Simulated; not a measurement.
# BFH₄Si₂: one molecule under many settings

Aim: run BFH₄Si₂ under a spread of inputs, and see what each costs and gives.

Program: an electronic-structure code, Gaussian basis. Level of theory: the settings change from run to run. These are calculated values, not measurements.

## 1. The relaxed structure

The structure was relaxed beforehand with PBE0-D4 in a triple-zeta def2 set.

8 atoms, charge 0, spin multiplicity 1.

Atoms are counted from 1 here; the program's logs count them from 0.

Bond lengths: F1–B2 1.317 Å, B2–Si3 1.972 Å, B2–Si4 1.972 Å, Si3–Si4 2.425 Å, Si3–H5 1.484 Å, Si3–H6 1.487 Å, Si4–H7 1.484 Å, Si4–H8 1.487 Å. Angles: F1–B2–Si3 134.9°, F1–B2–Si4 134.8°, Si3–B2–Si4 75.9°, B2–Si3–Si4 52.1°, B2–Si3–H5 117.9°, B2–Si3–H6 126.7°, Si4–Si3–H5 98.4°, Si4–Si3–H6 135.4°, H5–Si3–H6 112.4°, B2–Si4–Si3 52.1°, B2–Si4–H7 118.0°, B2–Si4–H8 126.6°, Si3–Si4–H7 98.4°, Si3–Si4–H8 135.4°, H7–Si4–H8 112.4°.

## 2. PBE0/pcseg-2

Options: coordinates scaled by 0.92, density fitting with cc-pVTZ-jkfit, D3(BJ) dispersion, the search for lower states set to off.

in.yaml

```yaml
crystal:
  periodic: [false, false, false]
  atoms:
    - {symbol: F, position_ang: [1.372863, -0.478184, 1.808966]}
    - {symbol: B, position_ang: [0.898789, -0.242054, 0.719323]}
    - {symbol: Si, position_ang: [-0.034171, 1.138171, 0.000718]}
    - {symbol: Si, position_ang: [-0.334861, -1.046172, -0.340992]}
    - {symbol: H, position_ang: [0.251627, 1.502814, -1.283374]}
    - {symbol: H, position_ang: [-0.701046, 2.117894, 0.684120]}
    - {symbol: H, position_ang: [-0.105344, -1.071531, -1.686406]}
    - {symbol: H, position_ang: [-1.263124, -1.973470, 0.046401]}
basis:
  gaussian: {orbitals: pcseg-2, fitting: {mean_field: cc-pVTZ-jkfit}}
hamiltonian: {xc: {name: PBE0}, dispersion: d3bj}
scf: {lower_state_search: off}
output: {forces: true}
```

Started as:

```console
> dft run in.yaml --threads 2 --pin off --events-out ev --progress --plain --max-ram 4352MiB
```

Output, cut to the lines that bear on the results:

```text
Functional definition: PBE0
  name "PBE0"
  cite "Adamo & Barone, J. Chem. Phys. 110, 6158 (1999) doi:10.1063/1.478522"
  cite "Perdew, Burke & Ernzerhof, Phys. Rev. Lett. 77, 3865 (1996) doi:10.1103/PhysRevLett.77.3865"
  parent pbe
[...]
520 factors; integrals over basis functions are off by at most 8.2e-1 eV
[...]
mean field -19202.99233367 eV, -705.6969520066 hartree, gradient 1.8e-6 eV, S^2 0.000000; 0 other end points of the search recorded, 0 dependent functions left out
[...]
reference -19202.99237410 eV, -705.6969534924 hartree; 23, 23 occupied and 161, 161 virtual orbitals, 520 factors
Total energy: -19203.15094857 eV, -705.7027809967 hartree
Atom 0 at     1.372863    -0.478184     1.808966 Å, force     2.864851    -1.392508     6.359707 eV/Å
Atom 1 at     0.898789    -0.242054     0.719323 Å, force     0.838903     0.358342    -3.013903 eV/Å
Atom 2 at    -0.034171     1.138171     0.000718 Å, force    -0.487065     1.479736     0.153611 eV/Å
Atom 3 at    -0.334861    -1.046172    -0.340992 Å, force    -0.860755    -1.270717    -0.281060 eV/Å
Atom 4 at     0.251627     1.502814    -1.283374 Å, force     0.507246     0.708555    -2.667574 eV/Å
Atom 5 at    -0.701046     2.117894     0.684120 Å, force    -1.371983     1.972683     1.411180 eV/Å
Atom 6 at    -0.105344    -1.071531    -1.686406 Å, force     0.407748     0.013126    -2.776852 eV/Å
Atom 7 at    -1.263124    -1.973470     0.046401 Å, force    -1.898944    -1.869218     0.814891 eV/Å
Dipole moment:    -0.093149     0.023952    -0.071103 e Å
Checks for a lower state left out: stability, starts, cluster_reference, orbital_swaps, neighbouring_geometries, increment
```

Wall time 2.1 s (2 threads of Arm Neoverse V1, shared host).

Largest force 7.113 eV/Å, dipole 0.57 D.

## 3. wB97X-V/6-31G

Options: charge -1, multiplicity 2, a grid of angular degree 47.

in.yaml

```yaml
crystal:
  periodic: [false, false, false]
  atoms:
    - {symbol: F, position_ang: [1.492242, -0.519765, 1.966268]}
    - {symbol: B, position_ang: [0.976945, -0.263102, 0.781873]}
    - {symbol: Si, position_ang: [-0.037142, 1.237143, 0.000780]}
    - {symbol: Si, position_ang: [-0.363980, -1.137144, -0.370643]}
    - {symbol: H, position_ang: [0.273508, 1.633493, -1.394972]}
    - {symbol: H, position_ang: [-0.762006, 2.302058, 0.743609]}
    - {symbol: H, position_ang: [-0.114504, -1.164708, -1.833050]}
    - {symbol: H, position_ang: [-1.372961, -2.145076, 0.050436]}
basis:
  gaussian: {orbitals: 6-31G, final_grid: {core_spheres: 20, valence_spheres: 16, degree: 47}}
total_charge: -1
magnetization: {spin_polarized: true, initial_magnetization: 1}
hamiltonian: {xc: {name: wB97X-V}}
output: {forces: true}
```

Same command.

Output, cut to the lines that bear on the results:

```text
Functional definition: wB97X-V
  name "wB97X-V"
  cite "Mardirossian & Head-Gordon, Phys. Chem. Chem. Phys. 16, 9904 (2014) doi:10.1039/C3CP54374A"
  cite "Becke, J. Chem. Phys. 107, 8554 (1997) doi:10.1063/1.475007"
  cite "Vydrov & Van Voorhis, J. Chem. Phys. 133, 244103 (2010) doi:10.1063/1.3521275"
[...]
      + integral(e_c_pw_opposite_spin*poly(b97_u_opposite, cos0, cos1)) + vv10(b, c)
609 factors; integrals over basis functions are off by at most 1.8e-4 eV
255 factors; integrals over basis functions are off by at most 3.6e-6 eV
[...]
mean field -19205.33128186 eV, -705.7829067673 hartree, gradient 5.0e-5 eV, S^2 0.755458; 2 other end points of the search recorded, 0 dependent functions left out
[...]
reference -19205.33128033 eV, -705.7829067110 hartree; 24, 23 occupied and 28, 29 virtual orbitals, 609 factors
Total energy: -19205.33128033 eV, -705.7829067110 hartree
Atom 0 at     1.492242    -0.519765     1.966268 Å, force     2.125836    -0.924340     4.029272 eV/Å
Atom 1 at     0.976945    -0.263102     0.781873 Å, force    -1.281851     0.779546    -3.857000 eV/Å
Atom 2 at    -0.037142     1.237143     0.000780 Å, force     0.119548    -0.851328     0.472411 eV/Å
Atom 3 at    -0.363980    -1.137144    -0.370643 Å, force     0.320460     0.608841     0.701516 eV/Å
Atom 4 at     0.273508     1.633493    -1.394972 Å, force     0.215601     0.751789    -0.485371 eV/Å
Atom 5 at    -0.762006     2.302058     0.743609 Å, force    -0.719194     0.448802    -0.030940 eV/Å
Atom 6 at    -0.114504    -1.164708    -1.833050 Å, force     0.030883    -0.600623    -0.696061 eV/Å
Atom 7 at    -1.372961    -2.145076     0.050436 Å, force    -0.811284    -0.212686    -0.133829 eV/Å
Dipole moment:    -0.114806     0.008881     0.044233 e Å
```

Wall time 9.5 s (2 threads of Arm Neoverse V1, shared host).

Largest force 4.649 eV/Å, ⟨S²⟩ 0.755.

## 4. r2SCAN50/6-31++G**

This run has charge +1, multiplicity 2, atoms shaken by 0.15 Å, a grid of angular degree 23.

in.yaml

```yaml
crystal:
  periodic: [false, false, false]
  atoms:
    - {symbol: F, position_ang: [1.617335, -0.725285, 1.777721]}
    - {symbol: B, position_ang: [0.861383, -0.382984, 0.521867]}
    - {symbol: Si, position_ang: [-0.185279, 1.271511, 0.396060]}
    - {symbol: Si, position_ang: [-0.046454, -1.288868, -0.566441]}
    - {symbol: H, position_ang: [0.217617, 1.624409, -1.204006]}
    - {symbol: H, position_ang: [-0.798967, 2.414733, 0.810547]}
    - {symbol: H, position_ang: [-0.183368, -1.151814, -1.845041]}
    - {symbol: H, position_ang: [-1.152467, -2.203695, -0.147346]}
basis:
  gaussian: {orbitals: "6-31++G**", final_grid: {core_spheres: 8, valence_spheres: 7, degree: 23}}
total_charge: 1
magnetization: {spin_polarized: true, initial_magnetization: 1}
hamiltonian: {xc: {name: r2SCAN50}}
```

Launched as before.

Output, cut to the lines that bear on the results:

```text
Functional definition: r2SCAN50
  name "r2SCAN50"
  cite "Bursch, Neugebauer, Ehlert & Grimme, J. Chem. Phys. 156, 134105 (2022) doi:10.1063/5.0086040"
  cite "Furness, Kaplan, Ning, Perdew & Sun, J. Phys. Chem. Lett. 11, 8208 (2020) doi:10.1021/acs.jpclett.0c02405"
  cite "Furness, Kaplan, Ning, Perdew & Sun, J. Phys. Chem. Lett. 11, 9248 (2020) doi:10.1021/acs.jpclett.0c03077"
  parent r2scan
[...]
922 factors; integrals over basis functions are off by at most 1.1e-3 eV
[...]
mean field -19196.24874831 eV, -705.4491298157 hartree, gradient 6.6e-5 eV, S^2 0.758984; 0 other end points of the search recorded, 0 dependent functions left out
reference -19196.24876953 eV, -705.4491305955 hartree; 23, 22 occupied and 85, 86 virtual orbitals, 922 factors
Total energy: -19196.24876953 eV, -705.4491305955 hartree
```

It took 5 s on 2 threads of Arm Neoverse V1, shared host.

⟨S²⟩ 0.759.

## 5. SVWN5/aug-cc-pVDZ

This run has the search for lower states set to off.

in.yaml

```yaml
crystal:
  periodic: [false, false, false]
  atoms:
    - {symbol: F, position_ang: [1.492242, -0.519765, 1.966268]}
    - {symbol: B, position_ang: [0.976945, -0.263102, 0.781873]}
    - {symbol: Si, position_ang: [-0.037142, 1.237143, 0.000780]}
    - {symbol: Si, position_ang: [-0.363980, -1.137144, -0.370643]}
    - {symbol: H, position_ang: [0.273508, 1.633493, -1.394972]}
    - {symbol: H, position_ang: [-0.762006, 2.302058, 0.743609]}
    - {symbol: H, position_ang: [-0.114504, -1.164708, -1.833050]}
    - {symbol: H, position_ang: [-1.372961, -2.145076, 0.050436]}
basis:
  gaussian: {orbitals: aug-cc-pVDZ}
hamiltonian: {xc: {name: SVWN5}}
scf: {lower_state_search: off}
output: {forces: true}
```

Same command.

Output, cut to the lines that bear on the results:

```text
Functional definition: SVWN5
  name "SVWN5"
  cite "Dirac, Proc. Camb. Phil. Soc. 26, 376 (1930) doi:10.1017/S0305004100016108"
  cite "Slater, Phys. Rev. 81, 385 (1951) doi:10.1103/PhysRev.81.385"
  cite "Vosko, Wilk & Nusair, Can. J. Phys. 58, 1200 (1980) doi:10.1139/p80-159"
[...]
1293 factors; their error is unknown
[...]
mean field -19124.36344035 eV, -702.8073934738 hartree, gradient 1.7e-6 eV, S^2 0.000000; 0 other end points of the search recorded, 0 dependent functions left out
[...]
reference -19124.36352189 eV, -702.8073964702 hartree; 23, 23 occupied and 113, 113 virtual orbitals, 1293 factors
Total energy: -19124.36352189 eV, -702.8073964702 hartree
Atom 0 at     1.492242    -0.519765     1.966268 Å, force     0.222533    -0.125746     0.604079 eV/Å
Atom 1 at     0.976945    -0.263102     0.781873 Å, force    -0.324367     0.154629    -0.701129 eV/Å
Atom 2 at    -0.037142     1.237143     0.000780 Å, force     0.241954    -0.206657     0.258581 eV/Å
Atom 3 at    -0.363980    -1.137144    -0.370643 Å, force     0.278439     0.049026     0.297239 eV/Å
Atom 4 at     0.273508     1.633493    -1.394972 Å, force     0.043920     0.064915    -0.365622 eV/Å
Atom 5 at    -0.762006     2.302058     0.743609 Å, force    -0.216485     0.267073     0.177822 eV/Å
Atom 6 at    -0.114504    -1.164708    -1.833050 Å, force     0.040609     0.037126    -0.369828 eV/Å
Atom 7 at    -1.372961    -2.145076     0.050436 Å, force    -0.286604    -0.240366     0.098858 eV/Å
Dipole moment:    -0.144298     0.041396    -0.137245 e Å
Checks for a lower state left out: stability, starts, cluster_reference, orbital_swaps, neighbouring_geometries, increment
```

Run time: 1.4 s. Hardware: 2 threads of Arm Neoverse V1, shared host.

Largest force 0.788 eV/Å, dipole 0.98 D.

(Continued in part 2 of 2.)
